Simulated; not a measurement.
# C₄H₅Si radical: a spread of methods and bases, part 2 of 2

Gaussian basis; the settings change from run to run. The steps go on from the part before.

## (7) B2PLYP/6-31G

Set apart from the defaults: atoms shaken by 0.15 Å.

File in.yaml:

```yaml
crystal:
  periodic: [false, false, false]
  atoms:
    - {symbol: C, position_ang: [0.802492, -2.711652, 1.399972]}
    - {symbol: C, position_ang: [1.036708, -2.096195, 0.981157]}
    - {symbol: Si, position_ang: [1.221017, -0.325767, 0.149783]}
    - {symbol: C, position_ang: [-0.651742, 0.278213, -0.431529]}
    - {symbol: C, position_ang: [-1.205494, 1.362398, -0.240019]}
    - {symbol: H, position_ang: [1.209554, 0.887299, 1.126387]}
    - {symbol: H, position_ang: [2.121682, -0.165354, -0.990729]}
    - {symbol: H, position_ang: [-1.043253, -0.544149, -1.570467]}
    - {symbol: H, position_ang: [-0.733395, 1.799035, 0.266406]}
    - {symbol: H, position_ang: [-2.084833, 1.710705, -0.846593]}
basis:
  gaussian: {orbitals: 6-31G}
magnetization: {spin_polarized: true, initial_magnetization: 1}
hamiltonian: {xc: {name: B2PLYP}}
```

Started as:

```
$ dft run in.yaml --threads 4 --pin off --events-out ev --progress --plain --max-ram 10444MiB
```

Standard output:

```text
Functional definition: B2PLYP
  name "B2PLYP"
  cite "Grimme, J. Chem. Phys. 124, 034108 (2006) doi:10.1063/1.2148954"
  cite "Becke, Phys. Rev. A 38, 3098 (1988) doi:10.1103/PhysRevA.38.3098"
  cite "Lee, Yang & Parr, Phys. Rev. B 37, 785 (1988) doi:10.1103/PhysRevB.37.785"
  parameter a = 0.53
  parameter c = 0.27
  exchange = (1 - a)*b88_x + a*exact_x
  correlation = (1 - c)*lyp_c + c*(mp2_os + mp2_ss)
805 factors; integrals over basis functions are off by at most 2.4e-4 eV
mean field evaluation 1: about -12034.4891 eV, gradient 4.6e1 eV
mean field evaluation 2: about -12034.5113 eV, gradient 4.6e1 eV
mean field evaluation 4: about -12052.7234 eV, gradient 1.7e1 eV
mean field evaluation 8: about -12054.6439 eV, gradient 3.5e-1 eV
mean field evaluation 16: about -12054.6428 eV, gradient 4.6e-3 eV
mean field evaluation 32: about -12027.7562 eV, gradient 3.0e1 eV
mean field evaluation 64: about -12044.0878 eV, gradient 6.6e0 eV
mean field -12054.64284180 eV, -442.9999535056 hartree, gradient 4.2e-6 eV, S^2 0.754974; 2 other end points of the search recorded, 0 dependent functions left out
9 core orbitals not correlated: weight in the atoms' cores, before any rotation towards them, 1.000 or more for the frozen orbitals, at most 0.000 for the correlated occupied ones
reference -12054.64299367 eV, -442.9999590869 hartree; 13, 12 occupied and 37, 38 virtual orbitals, 805 factors
second order -11.65553785 eV of doubles, -0.00000000 eV of singles
Total energy: -12057.78998889 eV, -443.1156090282 hartree
```

Run time: 2.1 s. Hardware: 4 threads of Arm Neoverse V2, shared host.

⟨S²⟩ 0.755.

## (8) B97/pcseg-2

File in.yaml:

```yaml
crystal:
  periodic: [false, false, false]
  atoms:
    - {symbol: C, position_ang: [0.899665, -2.935921, 1.466278]}
    - {symbol: C, position_ang: [0.953041, -1.841673, 0.946404]}
    - {symbol: Si, position_ang: [1.016474, -0.195295, 0.143098]}
    - {symbol: C, position_ang: [-0.601977, 0.180367, -0.678426]}
    - {symbol: C, position_ang: [-1.336463, 1.238803, -0.348157]}
    - {symbol: H, position_ang: [1.290221, 0.829877, 1.180673]}
    - {symbol: H, position_ang: [2.131245, -0.238513, -0.836967]}
    - {symbol: H, position_ang: [-0.963387, -0.482241, -1.462668]}
    - {symbol: H, position_ang: [-1.025999, 1.929896, 0.430722]}
    - {symbol: H, position_ang: [-2.279720, 1.463500, -0.838056]}
basis:
  gaussian: {orbitals: pcseg-2}
magnetization: {spin_polarized: true, initial_magnetization: 1}
hamiltonian: {xc: {name: B97}}
```

The command is unchanged.

Standard output:

```text
Functional definition: B97
  name "B97"
  cite "Becke, J. Chem. Phys. 107, 8554 (1997) doi:10.1063/1.475007"
  parameter cx = 0.1943
  parameter cx0 = 0.8094
  parameter cx1 = 0.5073
  parameter cx2 = 0.7481
  parameter css0 = 0.1737
  parameter css1 = 2.3487
  parameter css2 = -2.4868
  parameter cos0 = 0.9454
  parameter cos1 = 0.7471
  parameter cos2 = -4.5961
  exchange = spin_sum(e_x_unif_s*poly(b97_u_x, cx0, cx1, cx2)) + cx*exact_x
  correlation = spin_sum(e_c_pw_same_spin*poly(b97_u_same, css0, css1, css2))
      + integral(e_c_pw_opposite_spin*poly(b97_u_opposite, cos0, cos1, cos2))
1183 factors; their error is unknown
mean field evaluation 1: about -12090.7015 eV, gradient 4.6e1 eV
mean field evaluation 2: about -12068.1508 eV, gradient 7.2e1 eV
mean field evaluation 4: about -12100.6066 eV, gradient 6.6e0 eV
mean field evaluation 8: about -12100.8906 eV, gradient 2.7e-1 eV
mean field evaluation 16: about -12100.8939 eV, gradient 1.6e-2 eV
mean field evaluation 32: about -12100.8940 eV, gradient 1.2e-4 eV
mean field -12100.89401288 eV, -444.6996526926 hartree, gradient 8.2e-6 eV, S^2 0.774683; 4 other end points of the search recorded, 0 dependent functions left out
reference -12100.89404942 eV, -444.6996540355 hartree; 22, 21 occupied and 202, 203 virtual orbitals, 1183 factors
Total energy: -12100.89404942 eV, -444.6996540355 hartree
```

Run time: 26 s. Hardware: 4 threads of Arm Neoverse V2, shared host; peak memory 0.97 GiB.

⟨S²⟩ 0.775.

## (9) PBE-QIDH/6-31G

This run has atoms shaken by 0.08 Å.

File in.yaml:

```yaml
crystal:
  periodic: [false, false, false]
  atoms:
    - {symbol: C, position_ang: [0.787136, -3.029845, 1.331300]}
    - {symbol: C, position_ang: [1.004918, -1.865106, 0.951002]}
    - {symbol: Si, position_ang: [1.070313, -0.123477, -0.073461]}
    - {symbol: C, position_ang: [-0.665794, 0.170943, -0.652923]}
    - {symbol: C, position_ang: [-1.331201, 1.114039, -0.277480]}
    - {symbol: H, position_ang: [1.184889, 0.764223, 1.267386]}
    - {symbol: H, position_ang: [2.119386, -0.125055, -0.797777]}
    - {symbol: H, position_ang: [-1.057647, -0.619593, -1.346045]}
    - {symbol: H, position_ang: [-1.001991, 2.042597, 0.445342]}
    - {symbol: H, position_ang: [-2.370212, 1.501053, -0.853151]}
basis:
  gaussian: {orbitals: 6-31G}
magnetization: {spin_polarized: true, initial_magnetization: 1}
hamiltonian: {xc: {name: PBE-QIDH}}
```

Launched as before.

Standard output:

```text
Functional definition: PBE-QIDH
  name "PBE-QIDH"
  cite "Brémond, Sancho-García, Pérez-Jiménez & Adamo, J. Chem. Phys. 141, 031101 (2014) doi:10.1063/1.4890314"
  cite "Perdew, Burke & Ernzerhof, Phys. Rev. Lett. 77, 3865 (1996) doi:10.1103/PhysRevLett.77.3865"
  parameter a = 3^(-1/3)
  parameter c = 1/3
  exchange = (1 - a)*pbe_x + a*exact_x
  correlation = (1 - c)*pbe_c + c*(mp2_os + mp2_ss)
808 factors; integrals over basis functions are off by at most 2.4e-4 eV
mean field evaluation 1: about -12073.7182 eV, gradient 2.0e1 eV
mean field evaluation 2: about -12073.7248 eV, gradient 2.0e1 eV
mean field evaluation 4: about -12076.6368 eV, gradient 2.4e0 eV
mean field evaluation 8: about -12076.7849 eV, gradient 4.1e-1 eV
mean field evaluation 16: about -12076.9763 eV, gradient 3.2e-2 eV
mean field -12076.97637654 eV, -443.8206957691 hartree, gradient 2.0e-6 eV, S^2 0.984321; 0 other end points of the search recorded, 0 dependent functions left out
9 core orbitals not correlated: weight in the atoms' cores, before any rotation towards them, 1.000 or more for the frozen orbitals, at most 0.000 for the correlated occupied ones
reference -12076.97638639 eV, -443.8206961312 hartree; 13, 12 occupied and 37, 38 virtual orbitals, 808 factors
second order -12.10174569 eV of doubles, -0.00000000 eV of singles
Total energy: -12081.01030162 eV, -443.9689397816 hartree
```

It took 1.4 s on 4 threads of Arm Neoverse V2, shared host.

⟨S²⟩ 0.984. The spin excess of 0.23 shows a contaminated determinant.

## (10) B2PLYP/cc-pVDZ

This run has atoms shaken by 0.03 Å, a point charge of 2.00 e beside it.

File in.yaml:

```yaml
crystal:
  periodic: [false, false, false]
  atoms:
    - {symbol: C, position_ang: [0.913822, -2.935669, 1.423740]}
    - {symbol: C, position_ang: [0.923435, -1.898957, 0.944047]}
    - {symbol: Si, position_ang: [1.030360, -0.189467, 0.136744]}
    - {symbol: C, position_ang: [-0.598344, 0.171551, -0.668201]}
    - {symbol: C, position_ang: [-1.279216, 1.251747, -0.347563]}
    - {symbol: H, position_ang: [1.260722, 0.776630, 1.168128]}
    - {symbol: H, position_ang: [2.144476, -0.271557, -0.858520]}
    - {symbol: H, position_ang: [-0.970798, -0.500501, -1.429844]}
    - {symbol: H, position_ang: [-1.004530, 1.948684, 0.413360]}
    - {symbol: H, position_ang: [-2.293975, 1.418680, -0.846399]}
basis:
  gaussian: {orbitals: cc-pVDZ, point_charges: [{charge: 2.00, position_ang: [5.427, -0.166, 0.944]}]}
magnetization: {spin_polarized: true, initial_magnetization: 1}
hamiltonian: {xc: {name: B2PLYP}}
output: {forces: true}
```

Launched as before.

Standard output:

```text
Functional definition: B2PLYP
  name "B2PLYP"
  cite "Grimme, J. Chem. Phys. 124, 034108 (2006) doi:10.1063/1.2148954"
  cite "Becke, Phys. Rev. A 38, 3098 (1988) doi:10.1103/PhysRevA.38.3098"
  cite "Lee, Yang & Parr, Phys. Rev. B 37, 785 (1988) doi:10.1103/PhysRevB.37.785"
  parameter a = 0.53
  parameter c = 0.27
  exchange = (1 - a)*b88_x + a*exact_x
  correlation = (1 - c)*lyp_c + c*(mp2_os + mp2_ss)
929 factors; integrals over basis functions are off by at most 9.3e-4 eV
mean field evaluation 1: about -12082.5663 eV, gradient 2.7e1 eV
mean field evaluation 2: about -12082.7558 eV, gradient 2.7e1 eV
mean field evaluation 4: about -12087.8307 eV, gradient 2.8e0 eV
mean field evaluation 8: about -12088.0440 eV, gradient 5.7e-1 eV
mean field evaluation 16: about -12088.0665 eV, gradient 1.9e-2 eV
mean field evaluation 32: about -12088.0665 eV, gradient 1.3e-5 eV
mean field -12088.06649164 eV, -444.2282499822 hartree, gradient 6.3e-6 eV, S^2 0.787749; 0 other end points of the search recorded, 0 dependent functions left out
9 core orbitals not correlated: weight in the atoms' cores, before any rotation towards them, 1.000 or more for the frozen orbitals, at most 0.000 for the correlated occupied ones
reference -12088.06666697 eV, -444.2282564251 hartree; 13, 12 occupied and 77, 78 virtual orbitals, 929 factors
second order -19.34794003 eV of doubles, -0.00000000 eV of singles
the calculation of the forces begins
Total energy: -12093.29061077 eV, -444.4202328191 hartree
Atom 0 at     0.913822    -2.935669     1.423740 Å, force    -0.149233   -10.138014     4.694630 eV/Å
Atom 1 at     0.923435    -1.898957     0.944047 Å, force     0.744041    10.886852    -4.952226 eV/Å
Atom 2 at     1.030360    -0.189467     0.136744 Å, force    -1.452219    -1.885516    -0.447183 eV/Å
Atom 3 at    -0.598344     0.171551    -0.668201 Å, force     1.428855    -0.866946    -0.279719 eV/Å
Atom 4 at    -1.279216     1.251747    -0.347563 Å, force    -3.000770     0.752983    -0.929107 eV/Å
Atom 5 at     1.260722     0.776630     1.168128 Å, force     0.666807     0.853039     0.846977 eV/Å
Atom 6 at     2.144476    -0.271557    -0.858520 Å, force     0.576253     0.098818     0.142475 eV/Å
Atom 7 at    -0.970798    -0.500501    -1.429844 Å, force    -0.149468    -0.315612    -0.296472 eV/Å
Atom 8 at    -1.004530     1.948684     0.413360 Å, force     0.366271     0.674519     0.613247 eV/Å
Atom 9 at    -2.293975     1.418680    -0.846399 Å, force     1.297959     0.020267     0.690759 eV/Å
Dipole moment:    -0.766582     0.254291    -0.185880 e Å
```

Run time: 6.5 s. Hardware: 4 threads of Arm Neoverse V2, shared host.

Largest force 11.983 eV/Å, dipole 3.98 D, ⟨S²⟩ 0.788.

## (11) All runs side by side

| level | charge | multiplicity | geometry | functions | energy (eV) | time |
| --- | --- | --- | --- | --- | --- | --- |
| SVWN5/aug-cc-pVTZ | 0 | 2 | scaled | 349 | -12022.634 | 1.9 min |
| SVWN5/aug-pcseg-2 | 0 | 2 | relaxed | 349 | -12032.153 | 14 s |
| PBE/def2-SVPD | 0 | 2 | relaxed | 144 | -12086.387 | 4.7 s |
| CAM-B3LYP/pcseg-2 | 0 | 2 | relaxed | 224 | -12101.171 | 15 s |
| r2SCAN50/aug-cc-pVTZ | -1 | 1 | relaxed | 349 | -12101.875 | 44 s |
| B2PLYP/6-31G | 0 | 2 | shaken | 59 | -12057.790 | 2.1 s |
| B97/pcseg-2 | 0 | 2 | relaxed | 224 | -12100.894 | 26 s |
| PBE-QIDH/6-31G | 0 | 2 | shaken | 59 | -12081.010 | 1.4 s |
| B2PLYP/cc-pVDZ | 0 | 2 | shaken, point charge | 99 | -12093.291 | 6.5 s |

## (12) Outcome

What follows sums up all 2 parts.

| quantity | value |
| --- | --- |
| runs | 9 |
| quickest | PBE-QIDH/6-31G, 1.4 s |
| slowest | SVWN5/aug-cc-pVTZ, 1.9 min |
| spread of total energies, same state and geometry | 69.0 eV |

SVWN5/aug-cc-pVTZ took 84 times as long as PBE-QIDH/6-31G. The jobs differ in tasks and options as well as level. The totals spread over 69 eV; they can't be compared across methods or bases. At the PBE0-D4/def2-TZVP geometry and in the same state, the sound runs without point charges leave forces up to 0.73 eV/Å (CAM-B3LYP/pcseg-2).
